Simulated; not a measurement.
# SiBiS: what a guessed cell relaxes into, part 2 of 4

Aim: relax a trial structure of SiBiS and see where it ends.

DFT PBE, scalar-relativistic, plane waves, PAW.

## Step 4: Another rough relaxation

The end of the coarse run is made exact in the group found at a tolerance of 0.06 Å and reduced to its primitive cell.

input.yaml

```yaml
crystal:
  lattice:
    - [5.0843298368, 0.0, 0.0]
    - [-2.5421649184, 4.4031587999, 0.0]
    - [0.0, 0.0, 5.9095717139]
  atoms:
    - { symbol: Si, position: [0.0, 0.0, 0.5] }
    - { symbol: Si, position: [0.0, 0.0, 0.0] }
    - { symbol: Bi, position: [0.6666666667, 0.3333333333, 0.25] }
    - { symbol: Bi, position: [0.3333333333, 0.6666666667, 0.75] }
    - { symbol: S, position: [0.3333333333, 0.6666666667, 0.25] }
    - { symbol: S, position: [0.6666666667, 0.3333333333, 0.75] }
basis:
  ecutwfc: 420
kpoints:
  mp_grid: { grid: [6, 6, 4] }
hamiltonian:
  xc: pbe
scf:
  occupations: { method: gaussian, width: 0.1 }
  lower_state_search: "off"
output:
  forces: true
  stress: true
  eigenvalues: true
relax:
  adjacent_minimum: "off"
  f_tol: 0.04
  max_steps: 70
  cell: { stress_tol: 0.4 }
```

The run is started by

```console
$ dft run input.yaml --threads 1 --pin off --max-ram 2560MiB --backend cpu --events-out ev --progress --plain --runs-dir out
```

Log:

```text
Warning: RAYON_NUM_THREADS=1 ignored (pool sized by the plan → 1); use --threads N
Engine: dft, aarch64-unknown-linux-gnu
Pseudopotentials: kind: paw
Pseudopotential: Si, paw, valence charge 4, recommended cutoff 420 eV (normal), Si.paw
Pseudopotential: Bi, paw, valence charge 15, recommended cutoff 420 eV (normal), Bi.paw
Pseudopotential: S, paw, valence charge 6, recommended cutoff 420 eV (normal), S.paw
Functional definition: PBE
  parameter kappa = 0.804
  parameter beta = 0.06672455060314922
  exchange = pbe_x(kappa = kappa, mu = beta*pi^2/3)
  correlation = pbe_c(beta = beta)
Crystal: 6 atoms, lattice volume = 132.298 Å³
Basis set: ecut = 420 eV, 2593 PW (Γ), exchange–correlation on 72×72×80 points (8 copies of the dense FFT grid, shifted against one another)
Bands: 31, of which v1, the nominal top of the filled ones, is band 25 counted from 1 (24 counted from 0)
Symmetry: 24 space group operations
Space group: P63/mmc (ITA 194), of the structure as read, at distance tolerance 5.1e-5 Å
k-points: 21 of 144
Non-local potential: Si, projectors of the file, l = 0: 2, l = 1: 2, l = 2: 2
Non-local potential: Bi, projectors of the file, l = 0: 2, l = 1: 2, l = 2: 2, l = 3: 2
Non-local potential: S, projectors of the file, l = 0: 2, l = 1: 2, l = 2: 2
PAW form: soft (Blöchl's): semilocal exchange-correlation on the pseudo side does not see the compensation charge
PAW one-centre angular grid: Si, 110 points (default); XC on 64 Gauss nodes
PAW one-centre angular grid: Bi, 590 points (default); XC on 64 Gauss nodes
PAW one-centre angular grid: S, 110 points (default); XC on 64 Gauss nodes
Initial density: superposition of atomic densities (neutral atoms: chi_scale 0, normalization atom), corrected by the library's trained network
Initial wavefunctions: pseudopotential atomic-orbital guess
Functional: x = pbe(κ = 0.804, μ = 0.2195149727645171), c = pbe(β = 0.06672455060314922)
SCF iter   1: F=—  HF=-27865.921550 eV  |F-HF|=—  |Δ(HF+E_count)|=         —  Δρ=3.25e-3  dr2=3.05e-2  ethr=1.77e-3  ⟨swp⟩=6.4  Hψ=2873  notcnv=0
preconditioner: auto → Kerker (q_TF=auto, 2.320 Å⁻¹)  [metal: Δε(μ)=0.090 eV  Ē_g=7.577 eV  σ=0.100 eV  W_gap=0.47  n_scr=22 (ndim 8)  ℏωp=17.7 eV  f_vac=0.000  D(μ)=3.46/eV (n_scr^D=22)]
SCF iter   2: F=—  HF=-27865.914976 eV  |F-HF|=—  |Δ(HF+E_count)|=   6.57e-3  Δρ=1.44e-3  dr2=4.92e-3  ethr=6.09e-5  ⟨swp⟩=1.2  Hψ=846  notcnv=0
SCF iter   3: F=—  HF=-27865.914543 eV  |F-HF|=—  |Δ(HF+E_count)|=   4.33e-4  Δρ=4.75e-4  dr2=3.94e-4  ethr=9.83e-6  ⟨swp⟩=2.0  Hψ=735  notcnv=0
SCF iter   4: F=—  HF=-27865.914542 eV  |F-HF|=—  |Δ(HF+E_count)|=   8.45e-7  Δρ=9.11e-5  dr2=1.03e-5  ethr=7.88e-7  ⟨swp⟩=2.1  Hψ=865  notcnv=0
SCF iter   5: F=—  HF=-27865.914515 eV  |F-HF|=—  |Δ(HF+E_count)|=   2.71e-5  Δρ=3.13e-5  dr2=1.42e-6  ethr=2.05e-8  ⟨swp⟩=2.7  Hψ=1166  notcnv=0
SCF iter   6: F=-27865.914515 eV  HF=-27865.914515 eV  |F-HF|=9.15e-9  |Δ(HF+E_count)|=   4.12e-7  Δρ=6.71e-6  dr2=8.77e-8  ethr=2.00e-10  ⟨swp⟩=7.1  Hψ=3419  notcnv=0
SCF 1 converged in 6 iterations: F = -27865.914515 eV  dr2 = 8.77e-8
relax step   1: F+E_penalty+E_count = -27865.91451528 eV  Δ(F+E_penalty+E_count) = +0.000e0 eV  max|allowed force component| = 1.631e-16 eV/Å  Δτ_max = 0.0000 Å  P = -0.018 GPa  Ω = 132.298 Å³  (6 SCF iters, dr2 threshold 1.00e-7 eV, accepted)
Crystal: 6 atoms, lattice volume = 132.239 Å³
Basis set: ecut = 420 eV, 2569 PW (Γ), exchange–correlation on 72×72×80 points (8 copies of the dense FFT grid, shifted against one another)
Initial density: handed on by an earlier stage of this run
Initial wavefunctions: those handed on with the density
iter 1 solved again at ethr=5.83e-5 eV; its pass at ethr=3.10e-3 eV (dr2=2.92e-2 eV) is discarded
SCF iter   1: F=—  HF=-27866.203919 eV  |F-HF|=—  |Δ(HF+E_count)|=         —  Δρ=3.41e-3  dr2=2.95e-2  ethr=5.83e-5  ⟨swp⟩=1.7  Hψ=4042  notcnv=0
preconditioner: auto → Kerker (q_TF=auto, 2.320 Å⁻¹)  [metal: Δε(μ)=0.058 eV  Ē_g=7.648 eV  σ=0.100 eV  W_gap=0.31  n_scr=22 (ndim 8)  ℏωp=17.7 eV  f_vac=0.000  D(μ)=3.22/eV (n_scr^D=20)]
SCF iter   2: F=—  HF=-27866.198438 eV  |F-HF|=—  |Δ(HF+E_count)|=   5.48e-3  Δρ=1.91e-3  dr2=9.48e-3  ethr=5.83e-5  ⟨swp⟩=1.1  Hψ=655  notcnv=0
SCF iter   3: F=—  HF=-27866.195922 eV  |F-HF|=—  |Δ(HF+E_count)|=   2.52e-3  Δρ=4.38e-4  dr2=4.61e-4  ethr=1.90e-5  ⟨swp⟩=2.0  Hψ=871  notcnv=0
SCF iter   4: F=—  HF=-27866.195819 eV  |F-HF|=—  |Δ(HF+E_count)|=   1.03e-4  Δρ=1.22e-4  dr2=2.56e-5  ethr=9.23e-7  ⟨swp⟩=2.0  Hψ=885  notcnv=0
SCF iter   5: F=—  HF=-27866.195820 eV  |F-HF|=—  |Δ(HF+E_count)|=   1.39e-6  Δρ=2.53e-5  dr2=9.70e-7  ethr=5.12e-8  ⟨swp⟩=2.5  Hψ=953  notcnv=0
SCF iter   6: F=-27866.195820 eV  HF=-27866.195820 eV  |F-HF|=6.55e-9  |Δ(HF+E_count)|=   2.25e-7  Δρ=4.12e-6  dr2=2.03e-8  ethr=1.20e-9  ⟨swp⟩=5.8  Hψ=2913  notcnv=0
SCF 2 converged in 6 iterations: F = -27866.195820 eV  dr2 = 2.03e-8
relax step   2: F+E_penalty+E_count = -27866.19582050 eV  Δ(F+E_penalty+E_count) = -2.813e-1 eV  max|allowed force component| = 2.132e-16 eV/Å  Δτ_max = 0.0000 Å  P = +0.403 GPa  Ω = 132.239 Å³  energy of the carried Pulay correction = -2.224e-6 eV  (6 SCF iters, dr2 threshold 6.00e-7 eV, accepted)
Crystal: 6 atoms, lattice volume = 134.086 Å³
iter 1 solved again at ethr=1.85e-5 eV; its pass at ethr=3.10e-3 eV (dr2=9.26e-3 eV) is discarded
SCF iter   1: F=—  HF=-27866.225210 eV  |F-HF|=—  |Δ(HF+E_count)|=         —  Δρ=1.89e-3  dr2=8.97e-3  ethr=1.85e-5  ⟨swp⟩=2.4  Hψ=4061  notcnv=0
preconditioner: auto → Kerker (q_TF=auto, 2.315 Å⁻¹)  [metal: Δε(μ)=0.024 eV  Ē_g=7.609 eV  σ=0.100 eV  W_gap=0.14  n_scr=22 (ndim 8)  ℏωp=17.6 eV  f_vac=0.000  D(μ)=1.98/eV (n_scr^D=8)]
SCF iter   2: F=—  HF=-27866.223452 eV  |F-HF|=—  |Δ(HF+E_count)|=   1.76e-3  Δρ=9.65e-4  dr2=2.34e-3  ethr=1.79e-5  ⟨swp⟩=1.9  Hψ=732  notcnv=0
SCF iter   3: F=—  HF=-27866.222851 eV  |F-HF|=—  |Δ(HF+E_count)|=   6.01e-4  Δρ=2.64e-4  dr2=1.95e-4  ethr=4.69e-6  ⟨swp⟩=2.0  Hψ=796  notcnv=0
SCF iter   4: F=—  HF=-27866.222828 eV  |F-HF|=—  |Δ(HF+E_count)|=   2.38e-5  Δρ=5.68e-5  dr2=7.23e-6  ethr=3.90e-7  ⟨swp⟩=2.0  Hψ=874  notcnv=0
SCF iter   5: F=-27866.222827 eV  HF=-27866.222827 eV  |F-HF|=6.37e-10  |Δ(HF+E_count)|=   8.93e-7  Δρ=1.46e-5  dr2=3.03e-7  ethr=1.20e-9  ⟨swp⟩=5.4  Hψ=3400  notcnv=0
SCF 3 converged in 5 iterations: F = -27866.222827 eV  dr2 = 3.03e-7
relax step   3: F+E_penalty+E_count = -27866.22282673 eV  Δ(F+E_penalty+E_count) = -2.701e-2 eV  max|allowed force component| = 1.041e-17 eV/Å  Δτ_max = 0.0000 Å  P = +0.076 GPa  Ω = 134.086 Å³  energy of the carried Pulay correction = -3.118e-4 eV  (5 SCF iters, dr2 threshold 6.00e-7 eV, accepted)
Crystal: 6 atoms, lattice volume = 134.306 Å³
Basis set: ecut = 420 eV, 2617 PW (Γ), exchange–correlation on 72×72×80 points (8 copies of the dense FFT grid, shifted against one another)
iter 1 solved again at ethr=7.57e-7 eV; its pass at ethr=3.10e-3 eV (dr2=3.78e-4 eV) is discarded
SCF iter   1: F=—  HF=-27866.223527 eV  |F-HF|=—  |Δ(HF+E_count)|=         —  Δρ=3.65e-4  dr2=3.30e-4  ethr=7.57e-7  ⟨swp⟩=3.0  Hψ=3909  notcnv=0
preconditioner: auto → Kerker (q_TF=auto, 2.314 Å⁻¹)  [metal: Δε(μ)=0.022 eV  Ē_g=7.590 eV  σ=0.100 eV  W_gap=0.12  n_scr=22 (ndim 8)  ℏωp=17.5 eV  f_vac=0.000  D(μ)=2.21/eV (n_scr^D=8)]
SCF iter   2: F=—  HF=-27866.223526 eV  |F-HF|=—  |Δ(HF+E_count)|=   2.77e-7  Δρ=2.12e-4  dr2=1.18e-4  ethr=6.59e-7  ⟨swp⟩=1.1  Hψ=655  notcnv=0
SCF iter   3: F=—  HF=-27866.223493 eV  |F-HF|=—  |Δ(HF+E_count)|=   3.36e-5  Δρ=4.17e-5  dr2=4.39e-6  ethr=2.35e-7  ⟨swp⟩=2.0  Hψ=880  notcnv=0
SCF iter   4: F=-27866.223492 eV  HF=-27866.223492 eV  |F-HF|=4.17e-8  |Δ(HF+E_count)|=   1.06e-6  Δρ=1.40e-5  dr2=3.46e-7  ethr=1.20e-9  ⟨swp⟩=7.2  Hψ=3112  notcnv=0
SCF 4 converged in 4 iterations: F = -27866.223492 eV  dr2 = 3.46e-7
relax step   4: F+E_penalty+E_count = -27866.22349175 eV  Δ(F+E_penalty+E_count) = -6.650e-4 eV  max|allowed force component| = 1.388e-17 eV/Å  Δτ_max = 0.0000 Å  P = -0.171 GPa  Ω = 134.306 Å³  energy of the carried Pulay correction = -3.468e-4 eV  (4 SCF iters, dr2 threshold 6.00e-7 eV, accepted)
Initial wavefunctions: pseudopotential atomic-orbital guess (no wavefunctions were taken with the density)
iter 1 solved again at ethr=1.52e-7 eV; its pass at ethr=3.10e-3 eV (dr2=7.58e-5 eV) is discarded
SCF iter   1: F=—  HF=-27866.223107 eV  |F-HF|=—  |Δ(HF+E_count)|=         —  Δρ=3.57e-4  dr2=4.68e-6  ethr=1.52e-7  ⟨swp⟩=3.3  Hψ=4962  notcnv=0
preconditioner: auto → Kerker (q_TF=auto, 2.314 Å⁻¹)  [metal: Δε(μ)=0.023 eV  Ē_g=7.590 eV  σ=0.100 eV  W_gap=0.13  n_scr=22 (ndim 8)  ℏωp=17.5 eV  f_vac=0.000  D(μ)=2.18/eV (n_scr^D=8)]
SCF iter   2: F=—  HF=-27866.223800 eV  |F-HF|=—  |Δ(HF+E_count)|=   6.93e-4  Δρ=1.81e-4  dr2=1.28e-6  ethr=9.36e-9  ⟨swp⟩=1.0  Hψ=651  notcnv=0
SCF iter   3: F=—  HF=-27866.224024 eV  |F-HF|=—  |Δ(HF+E_count)|=   2.24e-4  Δρ=3.68e-6  dr2=2.62e-8  ethr=2.56e-9  ⟨swp⟩=2.1  Hψ=1180  notcnv=0
SCF iter   4: F=—  HF=-27866.224024 eV  |F-HF|=—  |Δ(HF+E_count)|=   3.60e-9  Δρ=2.07e-6  dr2=5.79e-9  ethr=7.68e-12  ⟨swp⟩=6.7  Hψ=3083  notcnv=0
SCF iter   5: F=-27866.224024 eV  HF=-27866.224024 eV  |F-HF|=5.82e-11  |Δ(HF+E_count)|=   1.00e-8  Δρ=3.90e-7  dr2=2.33e-10  ethr=7.68e-12  ⟨swp⟩=4.0  Hψ=2097  notcnv=0
SCF 5 converged in 5 iterations: F = -27866.224024 eV  dr2 = 2.33e-10
relax step   5: F+E_penalty+E_count = -27866.22402359 eV  Δ(F+E_penalty+E_count) = -5.318e-4 eV  max|allowed force component| = 3.624e-17 eV/Å  Δτ_max = 0.0000 Å  P = -0.170 GPa  Ω = 134.306 Å³  stress off target by 3.66e-1 GPa  SCF on the basis re-selected at this cell (its energy is not comparable with the rows above)  (5 SCF iters)
basis re-selected at this cell: Δ(F+E_penalty+E_count) = -5.318e-4 eV, ΔP = +0.001 GPa vs the last step (what re-selecting the basis moved, of the pressure what is left beyond the Pulay correction that the steps carried, after the strain that the cell walked since its last selection, with what the two solves' SCF thresholds leave and, on support functions, any second-order correction that the steps lacked; it is no measure of the basis error at this ecutwfc). This SCF's stress stands 3.66e-1 GPa from its target on what of the cell is left free (relax.cell.stress_tol is 4.00e-1 GPa) and its largest allowed force component is 3.62e-17 eV/Å (relax.f_tol is 4.00e-2 eV/Å): within both
SCF converged after 5 iterations
Free energy (F): -27866.224024 eV
Harris-Foulkes:  -27866.224024 eV  (|F-HF|=5.82e-11)
Internal energy: -27866.213137 eV  (E = F + TS)
E sigma→0 (E₀):  -27866.218580 eV
Entropy (-TS):   -0.010887 eV (-1.815 meV/atom)
Fermi energy:    9.711251 eV
--- Per-component energies (eV) ---
  E_band       = -158.970833
  E_kinetic    = 887.042594
  E_local      = -3390.703625  (includes V_loc(G=0)·N_el)
  E_nonlocal   = 1233.270504
  E_hartree    = 1125.153087
  E_xc         = -605.190219
  E_vxc        = -553.789719  (∫ρ·V_xc dr)
  E_paw        = -23549.895065  (= ΣΔE_a)
  E_vpaw       = -585.095872  (= ΣTr[D̂ρ^β])
  E_aug_tail   = -0.000837  (compensation charges beyond the density's cutoff)
  E_ewald      = -3565.889575
  E_smearing   = -0.010887  (= −TS)
  E_closure    = 0.000000  (closes the sum)
  Σ components = -27866.224024   (vs F -27866.224024, Δ=0.00e0)
--- Forces (eV/Å), atoms counted from 1 ---
  atom   1  Si     0.00000000     0.00000000    -0.00000000
  atom   2  Si     0.00000000     0.00000000     0.00000000
  atom   3  Bi     0.00000000    -0.00000000     0.00000000
  atom   4  Bi    -0.00000000     0.00000000     0.00000000
  atom   5  S      0.00000000     0.00000000    -0.00000000
  atom   6  S      0.00000000     0.00000000     0.00000000
  max |Σ_I F_I| component: 8.79e-17 eV/Å
--- Stress (GPa, compression-positive) ---
       -0.071590       0.000000      -0.000000
        0.000000      -0.071590       0.000000
        0.000000       0.000000      -0.365542
  P = ⅓ Tr σ = -0.1696 GPa (-1.696 kbar)
--- Band table (eV; the first three rows and the last of 21) ---
  k-point 0: bands = ["-13.7096", "-13.6763", "-13.6618", "-13.6618", "-13.6361", "-13.6361", "-13.6049", "-13.6049", "-13.6046", "-13.6046", "-5.0874", "-2.8545", "-0.9412", "0.6262", "2.4365", "2.5170", "4.9049", "4.9049", "5.5088", "5.9505", "5.9505", "6.5521", "7.2839", "7.6097", "7.6097", "10.2756", "10.2756", "10.6597", "10.6597", "13.7383", "13.7383"]
  k-point 1: bands = ["-13.7010", "-13.6774", "-13.6597", "-13.6597", "-13.6423", "-13.6423", "-13.6031", "-13.6031", "-13.6027", "-13.6027", "-4.8275", "-3.1681", "-1.2912", "0.0390", "2.5764", "3.5301", "5.1633", "5.1633", "5.4349", "6.1246", "6.1246", "6.8374", "7.2041", "7.2041", "8.6697", "8.6697", "9.2976", "11.5118", "12.4065", "12.4065", "13.5614"]
  k-point 2: bands = ["-13.6854", "-13.6854", "-13.6528", "-13.6528", "-13.6528", "-13.6528", "-13.6014", "-13.6014", "-13.6014", "-13.6014", "-4.0858", "-4.0858", "-0.9173", "-0.9173", "3.2062", "3.2062", "5.8303", "5.8303", "5.8303", "5.8303", "7.2783", "7.2783", "7.3817", "7.3817", "7.3817", "7.3817", "10.2476", "10.2476", "12.5921", "12.5921", "13.5102"]
  k-point 20: bands = ["-13.6839", "-13.6839", "-13.6506", "-13.6506", "-13.6494", "-13.6494", "-13.6050", "-13.6050", "-13.6028", "-13.6028", "-3.4060", "-3.4060", "-1.8706", "-1.8706", "1.5501", "1.5501", "6.7897", "6.7897", "6.7919", "6.7919", "7.2257", "7.2257", "7.9074", "7.9074", "9.8772", "9.8772", "11.0316", "11.0316", "11.3210", "11.3210", "12.1102"]
--- Relaxed structure (4 steps of the walk, 4 accepted, 1 SCFs on fresh bases) ---
  F+E_penalty+E_count = -27866.22402359 eV   max|allowed force component| = 3.624e-17 eV/Å   (the final SCF, on the basis selected at the relaxed cell)
  cell:  # Å, volume = 134.3059 Å³
    - [5.287297586046317, -7.6868694082658236e-34, 2.008540838689511e-18]
    - [-2.6436487930231585, 4.578934026884249, -1.0042704193447563e-18]
    - [2.334548801418219e-18, -1.0423620299072244e-33, 5.547493620227593]
  atoms:
    - { symbol: Si, position: [-4.81482486096809e-35, 9.112444572527215e-37, 0.49999999999999994] }
    - { symbol: Si, position: [-1.1217650759358044e-34, -6.652084537944522e-35, 7.67223124942746e-35] }
    - { symbol: Bi, position: [0.6666666666666665, 0.33333333333333326, 0.24999999999999997] }
    - { symbol: Bi, position: [0.33333333333333326, 0.6666666666666665, 0.7499999999999999] }
    - { symbol: S, position: [0.33333333333333326, 0.6666666666666665, 0.24999999999999997] }
    - { symbol: S, position: [0.6666666666666665, 0.33333333333333326, 0.7499999999999999] }
```

Run time: 28 s. Hardware: 1 thread of Arm Neoverse V1, shared host; peak memory 0.41 GiB.

Relaxation path:

```csv
step,E - E(step 1) (eV/cell),largest force component (eV/Å),pressure (GPa),volume (Å³)
1,0.0000,0.0000,-0.02,132.30
2,-0.2813,0.0000,0.40,132.24
3,-0.3083,0.0000,0.08,134.09
4,-0.3090,0.0000,-0.17,134.31
5,-0.3095,0.0000,-0.17,134.31
```

Step 1 is the start. Step 5 repeats the geometry before it on a plane-wave basis chosen anew for that cell, so its energy need not be comparable with the rows above.

|  | before | after | change |
| --- | --- | --- | --- |
| a (Å) | 5.084 | 5.287 | +4.0 % |
| b (Å) | 5.084 | 5.287 | +4.0 % |
| c (Å) | 5.910 | 5.547 | -6.1 % |
| volume (Å³/atom) | 22.05 | 22.38 | +1.5 % |
| shortest distance (Å) | 2.935 | 2.774 | -5.5 % |
| space group (0.01 Å) | P6_3/mmc | P6_3/mmc | same |

The run keeps the 24 symmetry operations of the start, so it could not have lowered the symmetry.

[end of part 2 of 4]
